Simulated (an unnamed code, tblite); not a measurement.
# Fac-[CrF3(NH3)3]- (CrF3H9N3−): which spin state is lowest

Is the triplet the ground state of fac-[CrF3(NH3)3]- (CrF3H9N3−)? Other spin states are computed and compared level by level.

The runs use the unnamed code, Gaussian basis; as each input shows.

Plan: singlet, relaxed (GFN1-xTB, GFN2-xTB, PBE0-D4/def2-TZVPD, PBE-D4/def2-TZVPD, r2SCAN-D4/def2-TZVPD, B2PLYP/def2-TZVPD, LDA/def2-TZVPD, PBE-QIDH/def2-TZVPD, LC-ωPBE(0.10)/def2-SVPD, LC-ωPBE(0.15)/def2-SVPD, LC-ωPBE(0.20)/def2-SVPD, LC-ωPBE(0.30)/def2-SVPD, HF/STO-3G); quintet, relaxed (GFN1-xTB, GFN2-xTB, PBE0-D4/def2-TZVPD, PBE-D4/def2-TZVPD, r2SCAN-D4/def2-TZVPD, B2PLYP/def2-TZVPD, LDA/def2-TZVPD, PBE-QIDH/def2-TZVPD, LC-ωPBE(0.10)/def2-SVPD, LC-ωPBE(0.15)/def2-SVPD, LC-ωPBE(0.20)/def2-SVPD, LC-ωPBE(0.30)/def2-SVPD, HF/STO-3G, MP2/def2-SVPD); broken-symmetry singlet, at the geometry of the singlet (PBE0-D4/def2-TZVPD, PBE-D4/def2-TZVPD, r2SCAN-D4/def2-TZVPD); the triplet's energies come from earlier runs.

## 1. The relaxed structure

The triplet was relaxed beforehand with PBE0-D4/def2-SVPD.

16 atoms, charge -1, spin multiplicity 3.

Atoms are counted from 1 here; the program's logs count them from 0.

Bond lengths: Cr1–F2 1.867 Å, Cr1–N3 2.104 Å, Cr1–F7 1.868 Å, Cr1–N8 2.103 Å, Cr1–F12 1.867 Å, Cr1–N13 2.104 Å, N3–H4 1.020 Å, N3–H5 1.020 Å, N3–H6 1.022 Å, N8–H9 1.020 Å, N8–H10 1.020 Å, N8–H11 1.021 Å, N13–H14 1.020 Å, N13–H15 1.021 Å, N13–H16 1.020 Å. Angles: F2–Cr1–N3 175.2°, F2–Cr1–F7 98.4°, F2–Cr1–N8 84.7°, F2–Cr1–F12 98.4°, F2–Cr1–N13 84.6°, N3–Cr1–F7 84.7°, N3–Cr1–N8 91.9°, N3–Cr1–F12 84.7°, N3–Cr1–N13 92.0°, F7–Cr1–N8 175.2°, F7–Cr1–F12 98.4°, F7–Cr1–N13 84.6°, N8–Cr1–F12 84.7°, N8–Cr1–N13 92.1°, F12–Cr1–N13 175.3°, Cr1–N3–H4 103.7°, Cr1–N3–H5 104.1°, Cr1–N3–H6 119.4° and more.

Geometry (Å):

```xyz
16

Cr    0.4524    0.4555    0.4478
F     0.3176    0.3219    2.3056
N     0.4788    0.4809   -1.6556
H     1.4551    0.2956   -1.8874
H     0.2556    1.4470   -1.8959
H    -0.1299   -0.1564   -2.1723
F     2.3091    0.3161    0.2973
N    -1.6502    0.4878    0.4919
H    -1.8829    1.4602    0.2881
H    -1.8794    0.2864    1.4656
H    -2.1747   -0.1339   -0.1261
F     0.3047    2.3109    0.2963
N     0.4968   -1.6471    0.4972
H     1.4741   -1.8705    0.3067
H    -0.1118   -2.1785   -0.1277
H     0.2847   -1.8761    1.4686
```

Formally the metal is d4. No spin-orbit coupling is included. The ion is computed in the gas phase, without counter-ions or solvent.

## 2. Relaxing the singlet

File in.yaml:

```yaml
crystal:
  periodic: [false, false, false]
  atoms:
    - {symbol: Cr, position_ang: [0.452369, 0.455505, 0.447788]}
    - {symbol: F, position_ang: [0.317645, 0.321906, 2.305591]}
    - {symbol: N, position_ang: [0.478794, 0.480885, -1.655587]}
    - {symbol: H, position_ang: [1.455099, 0.295621, -1.887363]}
    - {symbol: H, position_ang: [0.255621, 1.447049, -1.895911]}
    - {symbol: H, position_ang: [-0.129885, -0.156363, -2.172310]}
    - {symbol: F, position_ang: [2.309083, 0.316126, 0.297312]}
    - {symbol: N, position_ang: [-1.650245, 0.487816, 0.491923]}
    - {symbol: H, position_ang: [-1.882887, 1.460192, 0.288065]}
    - {symbol: H, position_ang: [-1.879356, 0.286415, 1.465575]}
    - {symbol: H, position_ang: [-2.174687, -0.133868, -0.126067]}
    - {symbol: F, position_ang: [0.304683, 2.310904, 0.296287]}
    - {symbol: N, position_ang: [0.496830, -1.647073, 0.497204]}
    - {symbol: H, position_ang: [1.474068, -1.870538, 0.306655]}
    - {symbol: H, position_ang: [-0.111815, -2.178479, -0.127709]}
    - {symbol: H, position_ang: [0.284703, -1.876087, 1.468578]}
basis:
  gaussian: {orbitals: def2-SVPD}
total_charge: -1
hamiltonian: {xc: pbe0, dispersion: d4}
scf: {lower_state_search: "off"}
output: {orbitals: {seedname: orbitals}}
relax: {f_tol: 0.02, max_steps: 100}
```

The run is started by

```
$ dft run in.yaml --threads 4 --pin off --events-out ev --progress --plain --max-ram 8704MiB
```

Log:

```text
Functional definition: PBE0
  name "PBE0"
  cite "Adamo & Barone, J. Chem. Phys. 110, 6158 (1999) doi:10.1063/1.478522"
  cite "Perdew, Burke & Ernzerhof, Phys. Rev. Lett. 77, 3865 (1996) doi:10.1103/PhysRevLett.77.3865"
  parent pbe
  parameter a = 0.25
  parameter kappa = 0.804
  parameter beta = 0.06672455060314922
  exchange = (1 - a)*pbe_x(kappa = kappa, mu = beta*pi^2/3) + a*exact_x
  correlation = pbe_c(beta = beta)
these checks for a lower state are left out or cut short: stability, starts, cluster_reference, orbital_swaps, neighbouring_geometries, increment
2514 factors; integrals over basis functions are off by at most 3.3e-4 eV
mean field evaluation 1: about -41150.0931 eV, gradient 7.1e1 eV
mean field evaluation 2: about -41010.2373 eV, gradient 2.1e2 eV
mean field evaluation 4: about -41153.1664 eV, gradient 6.1e1 eV
mean field evaluation 8: about -41160.4523 eV, gradient 1.6e1 eV
mean field evaluation 16: about -41161.0976 eV, gradient 2.7e-1 eV
mean field evaluation 32: about -41161.1525 eV, gradient 5.1e-4 eV
mean field -41161.15248663 eV, -1512.6444538523 hartree, gradient 2.9e-6 eV, S^2 0.000000; 0 other end points of the search recorded, 0 dependent functions left out
the calculation of the forces begins
reference -41161.15253301 eV, -1512.6444555568 hartree; 41, 41 occupied and 194, 194 virtual orbitals, 2514 factors
relax step   1: F+E_penalty+E_count = -41161.49599198 eV  Δ(F+E_penalty+E_count) = +0.000e0 eV  max|allowed force component| = 8.795e-1 eV/Å  Δτ_max = 0.0000 Å  (110 SCF iters, accepted)
these checks for a lower state are left out or cut short: stability, starts, cluster_reference, orbital_swaps, neighbouring_geometries, increment
2514 factors; integrals over basis functions are off by at most 3.4e-4 eV
mean field -41161.45602272 eV, -1512.6556085978 hartree, gradient 3.6e-6 eV, S^2 0.000000; 0 other end points of the search recorded, 0 dependent functions left out
the calculation of the forces begins
reference -41161.45607363 eV, -1512.6556104690 hartree; 41, 41 occupied and 194, 194 virtual orbitals, 2514 factors
relax step   2: F+E_penalty+E_count = -41161.79169392 eV  Δ(F+E_penalty+E_count) = -2.957e-1 eV  max|allowed force component| = 7.764e-1 eV/Å  Δτ_max = 0.1929 Å  (48 SCF iters, accepted)
these checks for a lower state are left out or cut short: stability, starts, cluster_reference, orbital_swaps, neighbouring_geometries, increment
2514 factors; integrals over basis functions are off by at most 3.6e-4 eV
mean field -41161.73266499 eV, -1512.6657750140 hartree, gradient 8.6e-6 eV, S^2 0.000000; 0 other end points of the search recorded, 0 dependent functions left out
the calculation of the forces begins
reference -41161.73272466 eV, -1512.6657772069 hartree; 41, 41 occupied and 194, 194 virtual orbitals, 2514 factors
relax step   3: F+E_penalty+E_count = -41162.06063576 eV  Δ(F+E_penalty+E_count) = -2.689e-1 eV  max|allowed force component| = 2.949e-1 eV/Å  Δτ_max = 0.1945 Å  (48 SCF iters, accepted)
these checks for a lower state are left out or cut short: stability, starts, cluster_reference, orbital_swaps, neighbouring_geometries, increment
2514 factors; integrals over basis functions are off by at most 3.6e-4 eV
mean field evaluation 64: about -41161.8536 eV, gradient 1.5e-5 eV
mean field -41161.85355686 eV, -1512.6702177081 hartree, gradient 3.0e-6 eV, S^2 0.000000; 0 other end points of the search recorded, 0 dependent functions left out
the calculation of the forces begins
reference -41161.85361694 eV, -1512.6702199160 hartree; 41, 41 occupied and 194, 194 virtual orbitals, 2514 factors
relax step   4: F+E_penalty+E_count = -41162.17834470 eV  Δ(F+E_penalty+E_count) = -1.177e-1 eV  max|allowed force component| = 2.515e-1 eV/Å  Δτ_max = 0.1967 Å  (45 SCF iters, accepted)
these checks for a lower state are left out or cut short: stability, starts, cluster_reference, orbital_swaps, neighbouring_geometries, increment
2514 factors; integrals over basis functions are off by at most 3.7e-4 eV
mean field -41161.89995098 eV, -1512.6719226606 hartree, gradient 3.2e-6 eV, S^2 0.000000; 0 other end points of the search recorded, 0 dependent functions left out
the calculation of the forces begins
reference -41161.90000889 eV, -1512.6719247887 hartree; 41, 41 occupied and 194, 194 virtual orbitals, 2514 factors
relax step   5: F+E_penalty+E_count = -41162.22071449 eV  Δ(F+E_penalty+E_count) = -4.237e-2 eV  max|allowed force component| = 4.200e-1 eV/Å  Δτ_max = 0.1949 Å  (39 SCF iters, accepted)
these checks for a lower state are left out or cut short: stability, starts, cluster_reference, orbital_swaps, neighbouring_geometries, increment
2514 factors; integrals over basis functions are off by at most 3.6e-4 eV
mean field -41161.92096983 eV, -1512.6726950892 hartree, gradient 1.4e-6 eV, S^2 0.000000; 0 other end points of the search recorded, 0 dependent functions left out
the calculation of the forces begins
reference -41161.92102870 eV, -1512.6726972526 hartree; 41, 41 occupied and 194, 194 virtual orbitals, 2514 factors
relax step   6: F+E_penalty+E_count = -41162.24190558 eV  Δ(F+E_penalty+E_count) = -2.119e-2 eV  max|allowed force component| = 2.639e-1 eV/Å  Δτ_max = 0.0988 Å  (40 SCF iters, accepted)
these checks for a lower state are left out or cut short: stability, starts, cluster_reference, orbital_swaps, neighbouring_geometries, increment
2514 factors; integrals over basis functions are off by at most 3.7e-4 eV
mean field -41161.92640706 eV, -1512.6728949035 hartree, gradient 1.2e-6 eV, S^2 0.000000; 0 other end points of the search recorded, 0 dependent functions left out
the calculation of the forces begins
reference -41161.92646597 eV, -1512.6728970687 hartree; 41, 41 occupied and 194, 194 virtual orbitals, 2514 factors
relax step   7: F+E_penalty+E_count = -41162.24781024 eV  Δ(F+E_penalty+E_count) = -5.905e-3 eV  max|allowed force component| = 1.634e-1 eV/Å  Δτ_max = 0.0797 Å  (40 SCF iters, accepted)
these checks for a lower state are left out or cut short: stability, starts, cluster_reference, orbital_swaps, neighbouring_geometries, increment
2514 factors; integrals over basis functions are off by at most 3.6e-4 eV
mean field evaluation 96: about -41161.8797 eV, gradient 3.2e-2 eV
mean field -41161.93378288 eV, -1512.6731659600 hartree, gradient 1.3e-6 eV, S^2 0.000000; 0 other end points of the search recorded, 0 dependent functions left out
the calculation of the forces begins
reference -41161.93384150 eV, -1512.6731681142 hartree; 41, 41 occupied and 194, 194 virtual orbitals, 2514 factors
relax step   8: F+E_penalty+E_count = -41162.25462454 eV  Δ(F+E_penalty+E_count) = -6.814e-3 eV  max|allowed force component| = 5.214e-2 eV/Å  Δτ_max = 0.0488 Å  (39 SCF iters, accepted)
these checks for a lower state are left out or cut short: stability, starts, cluster_reference, orbital_swaps, neighbouring_geometries, increment
2514 factors; integrals over basis functions are off by at most 3.6e-4 eV
mean field -41161.93510289 eV, -1512.6732144694 hartree, gradient 2.4e-6 eV, S^2 0.000000; 0 other end points of the search recorded, 0 dependent functions left out
the calculation of the forces begins
reference -41161.93516143 eV, -1512.6732166209 hartree; 41, 41 occupied and 194, 194 virtual orbitals, 2514 factors
relax step   9: F+E_penalty+E_count = -41162.25593664 eV  Δ(F+E_penalty+E_count) = -1.312e-3 eV  max|allowed force component| = 2.522e-2 eV/Å  Δτ_max = 0.0260 Å  (40 SCF iters, accepted)
these checks for a lower state are left out or cut short: stability, starts, cluster_reference, orbital_swaps, neighbouring_geometries, increment
2514 factors; integrals over basis functions are off by at most 3.6e-4 eV
mean field -41161.93575536 eV, -1512.6732384474 hartree, gradient 4.9e-6 eV, S^2 0.000000; 0 other end points of the search recorded, 0 dependent functions left out
the calculation of the forces begins
reference -41161.93581388 eV, -1512.6732405979 hartree; 41, 41 occupied and 194, 194 virtual orbitals, 2514 factors
relax step  10: F+E_penalty+E_count = -41162.25667620 eV  Δ(F+E_penalty+E_count) = -7.396e-4 eV  max|allowed force component| = 2.147e-2 eV/Å  Δτ_max = 0.0255 Å  (38 SCF iters, accepted)
these checks for a lower state are left out or cut short: stability, starts, cluster_reference, orbital_swaps, neighbouring_geometries, increment
2514 factors; integrals over basis functions are off by at most 3.6e-4 eV
mean field -41161.93578588 eV, -1512.6732395688 hartree, gradient 3.7e-6 eV, S^2 0.000000; 0 other end points of the search recorded, 0 dependent functions left out
the calculation of the forces begins
reference -41161.93584438 eV, -1512.6732417188 hartree; 41, 41 occupied and 194, 194 virtual orbitals, 2514 factors
relax step  11: F+E_penalty+E_count = -41162.25678519 eV  Δ(F+E_penalty+E_count) = -1.090e-4 eV  max|allowed force component| = 1.668e-2 eV/Å  Δτ_max = 0.0124 Å  (40 SCF iters, accepted)
Total energy: -41162.25684369 eV, -1512.6850382259 hartree
Atom 0 at     0.250841     0.255563     0.411891 Å, force     0.016685    -0.006055    -0.007332 eV/Å
Atom 1 at    -0.126835    -0.124860     2.308920 Å, force    -0.003405     0.001462    -0.000604 eV/Å
Atom 2 at     0.391327     0.388348    -1.761073 Å, force    -0.009716     0.011288    -0.002202 eV/Å
Atom 3 at     1.403977     0.247053    -1.728720 Å, force    -0.004902    -0.004838     0.008082 eV/Å
Atom 4 at     0.208654     1.393783    -1.757302 Å, force     0.004511    -0.001821    -0.003537 eV/Å
Atom 5 at    -0.038121    -0.079046    -2.547908 Å, force     0.001505     0.001319     0.001939 eV/Å
Atom 6 at     2.277539     0.158253     0.124631 Å, force     0.000195     0.002969     0.002992 eV/Å
Atom 7 at    -1.847483     0.754423     0.521974 Å, force     0.005455     0.009174     0.007416 eV/Å
Atom 8 at    -1.595120     1.743597     0.401196 Å, force    -0.005332    -0.007198    -0.000482 eV/Å
Atom 9 at    -1.969351     0.533308     1.508874 Å, force    -0.002510    -0.000637    -0.006492 eV/Å
Atom 10 at    -2.651084     0.480005    -0.028694 Å, force     0.003043     0.000084     0.001594 eV/Å
Atom 11 at     0.141229     2.279503     0.129189 Å, force    -0.003463    -0.007602    -0.002837 eV/Å
Atom 12 at     0.764554    -1.839893     0.524515 Å, force     0.008123     0.005509     0.010300 eV/Å
Atom 13 at     1.752724    -1.584011     0.404230 Å, force    -0.010493    -0.004203    -0.003224 eV/Å
Atom 14 at     0.494549    -2.646926    -0.023318 Å, force     0.000403     0.002856     0.000450 eV/Å
Atom 15 at     0.542621    -1.959088     1.511624 Å, force    -0.000097    -0.002306    -0.006064 eV/Å
Dipole moment:    -0.892441    -0.902473    -1.042729 e Å
Checks for a lower state left out: stability, starts, cluster_reference, orbital_swaps, neighbouring_geometries, increment
```

It took 2.3 min on 4 threads of Arm Neoverse V1, shared host; peak memory 1.1 GiB.

Along the way:

```csv
step,energy from step 1 (eV),largest force component (eV/Å)
1,0.0000,0.8795
2,-0.2957,0.7764
3,-0.5646,0.2949
4,-0.6824,0.2515
5,-0.7247,0.4200
6,-0.7459,0.2639
7,-0.7518,0.1634
8,-0.7586,0.0521
9,-0.7599,0.0252
10,-0.7607,0.0215
11,-0.7608,0.0167
```

Distances of close pairs at the start and the end, largest changes first:

| bond | before (Å) | after (Å) | change (Å) |
| --- | --- | --- | --- |
| Cr1–F7 | 1.868 | 2.049 | +0.181 |
| Cr1–F12 | 1.867 | 2.047 | +0.179 |
| Cr1–F2 | 1.867 | 1.971 | +0.104 |
| Cr1–N3 | 2.104 | 2.182 | +0.078 |
| Cr1–N13 | 2.104 | 2.160 | +0.057 |
| Cr1–N8 | 2.103 | 2.160 | +0.056 |
| N3–H6 | 1.022 | 1.011 | -0.011 |
| N8–H11 | 1.021 | 1.012 | -0.009 |

## 3. Singlet, GFN1-xTB

Tight binding, by tblite at 300 K electronic temperature and without a spin-polarisation term:

```python
tblite.interface.Calculator('GFN1-xTB', numbers, positions, charge=-1, uhf=0).singlepoint()
```

Energy -873.6873 eV, HOMO -3.69 eV, LUMO -3.63 eV.

## 4. Singlet, GFN2-xTB

Tight binding, by tblite at 300 K electronic temperature and without a spin-polarisation term:

```python
tblite.interface.Calculator('GFN2-xTB', numbers, positions, charge=-1, uhf=0).singlepoint()
```

Energy -813.8784 eV, HOMO -0.96 eV, LUMO -0.89 eV.

## 5. Singlet, PBE0-D4/def2-TZVPD

start.molden holds the orbitals of an earlier run on this state, given as this run's starting guess.

File in.yaml:

```yaml
crystal:
  periodic: [false, false, false]
  atoms:
    - {symbol: Cr, position_ang: [0.250841, 0.255563, 0.411891]}
    - {symbol: F, position_ang: [-0.126835, -0.124860, 2.308920]}
    - {symbol: N, position_ang: [0.391327, 0.388348, -1.761073]}
    - {symbol: H, position_ang: [1.403977, 0.247053, -1.728720]}
    - {symbol: H, position_ang: [0.208654, 1.393783, -1.757302]}
    - {symbol: H, position_ang: [-0.038121, -0.079046, -2.547908]}
    - {symbol: F, position_ang: [2.277539, 0.158253, 0.124631]}
    - {symbol: N, position_ang: [-1.847483, 0.754423, 0.521974]}
    - {symbol: H, position_ang: [-1.595120, 1.743597, 0.401196]}
    - {symbol: H, position_ang: [-1.969351, 0.533308, 1.508874]}
    - {symbol: H, position_ang: [-2.651084, 0.480005, -0.028694]}
    - {symbol: F, position_ang: [0.141229, 2.279503, 0.129189]}
    - {symbol: N, position_ang: [0.764554, -1.839893, 0.524515]}
    - {symbol: H, position_ang: [1.752724, -1.584011, 0.404230]}
    - {symbol: H, position_ang: [0.494549, -2.646926, -0.023318]}
    - {symbol: H, position_ang: [0.542621, -1.959088, 1.511624]}
basis:
  gaussian: {orbitals: def2-TZVPD, initial_orbitals: start.molden}
total_charge: -1
hamiltonian: {xc: pbe0, dispersion: d4}
scf: {omitted_lower_state_checks: [starts]}
output: {orbitals: {seedname: orbitals}}
```

Same command.

Log (excerpt; [...] marks lines left out):

```text
Functional definition: PBE0
  name "PBE0"
  cite "Adamo & Barone, J. Chem. Phys. 110, 6158 (1999) doi:10.1063/1.478522"
  cite "Perdew, Burke & Ernzerhof, Phys. Rev. Lett. 77, 3865 (1996) doi:10.1103/PhysRevLett.77.3865"
  parent pbe
[...]
2083 factors; their error is unknown
[...]
mean field -41179.86215361 eV, -1513.3320214321 hartree, gradient 1.3e-5 eV, S^2 0.000000; 0 other end points of the search recorded, 0 dependent functions left out
reference -41179.86220780 eV, -1513.3320234237 hartree; 41, 41 occupied and 319, 319 virtual orbitals, 2083 factors
Total energy: -41180.18320713 eV, -1513.3438199313 hartree
Checks for a lower state left out: starts
```

Wall time 46 s (4 threads of Arm Neoverse V1, shared host); peak memory 2.2 GiB.

From the report: HOMO 1.10 eV, LUMO 2.90 eV. Doubts: highest occupied level lies above zero.

## 6. Singlet, PBE-D4/def2-TZVPD

Changes to in.yaml since step 5:

```diff
@@ -22,3 +22,3 @@
 total_charge: -1
-hamiltonian: {xc: pbe0, dispersion: d4}
+hamiltonian: {xc: pbe, dispersion: d4}
 scf: {omitted_lower_state_checks: [starts]}
```

The command is unchanged.

Log (excerpt; [...] marks lines left out):

```text
Functional definition: PBE
  name "PBE"
  cite "Perdew, Burke & Ernzerhof, Phys. Rev. Lett. 77, 3865 (1996) doi:10.1103/PhysRevLett.77.3865"
  parent pbe
[...]
2029 factors; their error is unknown
[...]
mean field -41179.78066139 eV, -1513.3290266481 hartree, gradient 1.9e-6 eV, S^2 0.000000; 0 other end points of the search recorded, 0 dependent functions left out
reference -41179.78072810 eV, -1513.3290290998 hartree; 41, 41 occupied and 319, 319 virtual orbitals, 2029 factors
Total energy: -41180.15744847 eV, -1513.3428733179 hartree
Checks for a lower state left out: starts
```

Run time: 20 s. Hardware: 4 threads of Arm Neoverse V1, shared host; peak memory 0.8 GiB.

Report: HOMO 2.29 eV, LUMO 1.88 eV. Doubts: highest occupied level lies above zero, an empty level lies below a filled one.

## 7. Singlet, r2SCAN-D4/def2-TZVPD

Changes to in.yaml since step 6:

```diff
@@ -22,3 +22,3 @@
 total_charge: -1
-hamiltonian: {xc: pbe, dispersion: d4}
+hamiltonian: {xc: r2scan, dispersion: d4}
 scf: {omitted_lower_state_checks: [starts]}
```

The command is unchanged.

Log (excerpt; [...] marks lines left out):

```text
Functional definition: r2SCAN
  name "r2SCAN"
  cite "Furness, Kaplan, Ning, Perdew & Sun, J. Phys. Chem. Lett. 11, 8208 (2020) doi:10.1021/acs.jpclett.0c02405"
  cite "Furness, Kaplan, Ning, Perdew & Sun, J. Phys. Chem. Lett. 11, 9248 (2020) doi:10.1021/acs.jpclett.0c03077"
  parent r2scan
[...]
2029 factors; their error is unknown
[...]
mean field -41192.49804544 eV, -1513.7963818920 hartree, gradient 1.7e-5 eV, S^2 0.000000; 0 other end points of the search recorded, 0 dependent functions left out
reference -41192.49807171 eV, -1513.7963828573 hartree; 41, 41 occupied and 319, 319 virtual orbitals, 2029 factors
Total energy: -41192.59931918 eV, -1513.8001036331 hartree
Checks for a lower state left out: starts
```

Run time: 39 s. Hardware: 4 threads of Arm Neoverse V1, shared host; peak memory 0.84 GiB.

From the report: HOMO 2.45 eV, LUMO 2.59 eV. Doubts: highest occupied level lies above zero.

(Part 1 of 4 ends here.)
